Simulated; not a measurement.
Crystal: EuS3.

```
Eu S
1.0
    -1.95823    1.95823    5.06604
     1.95823   -1.95823    5.06604
     1.95823    1.95823   -5.06604
Eu S
1 3
Cartesian
  0.0000 0.0000 0.0000
  0.0000 0.0000 5.0660
  1.9582 0.0000 2.5330
  0.0000 1.9582 2.5330
```

The cell comes from a database or a generator and needn't be the stable form of this composition.

* Program: an electronic-structure code
* Task: single point
* Functional: PBE
* Potentials or basis: built-in PAW
* Cutoff: 420 eV (not typed: the program's choice for these potentials)
* k mesh: 10 × 10 × 10
* Occupations: fermi-dirac, width 0.05 eV
* Spin: collinear spin, ferromagnetic start
* Starting moments: [7.0, 0.0, 0.0, 0.0] μB

On this cell: pressure 0.7 GPa; largest force under 0.003 eV/Å; net moment 6.10 μB per cell; site moments Eu +6.39; S -0.21, -0.09 μB; band gap on the k mesh none (metal or under the smearing width).

The same run follows on a disturbed copy (atoms moved at random, drawn with an rms of 0.05 Å):

```
Eu S
1.0
    -1.95823    1.95823    5.06604
     1.95823   -1.95823    5.06604
     1.95823    1.95823   -5.06604
Eu S
1 3
Direct
  0.99647 0.99666 0.99698
  0.51208 0.50310 0.01125
  0.23720 0.74469 0.48222
  0.73102 0.24398 0.48451
```

What changes?

The energy (extrapolated to zero smearing) moves by +4.1 meV/atom; pressure 0.8 GPa; largest force 0.386 eV/Å; net moment 6.10 μB per cell; site moments Eu +6.38; S -0.21, -0.09 μB; band gap on the k mesh none (metal or under the smearing width).

Forces in eV/Å, atoms in the order of the input:
```
Eu   0.059  0.260 -0.015
S   -0.071 -0.339 -0.171
S    0.036  0.035 -0.010
S   -0.024  0.043  0.196
```

Stress tensor (GPa, compression positive):
```
 0.66  0.03 -0.02
 0.03  0.44 -0.02
-0.02 -0.02  1.30
```

Caveats: spin-orbit coupling is left out, which moves the levels of the heavy elements; a cell with one magnetic atom can't hold antiferromagnetic order, which such compounds often take; without U or exact exchange the f levels are misplaced, which can close gaps and shift moments and volumes.

Run times: of two timed runs behind this (PBE single point; inputs of 4 atoms), the shorter needed 53 s of wall time and the longer 6.5 min, on 2 threads of Intel Xeon at 2.5 GHz (Skylake/Cascade Lake). Launch command: `dft run input.yaml --threads 2 --pin off --max-ram 5120MiB --backend cpu --events-out ev --progress --plain --runs-dir out`. The hosts were shared, and the program was a development build.
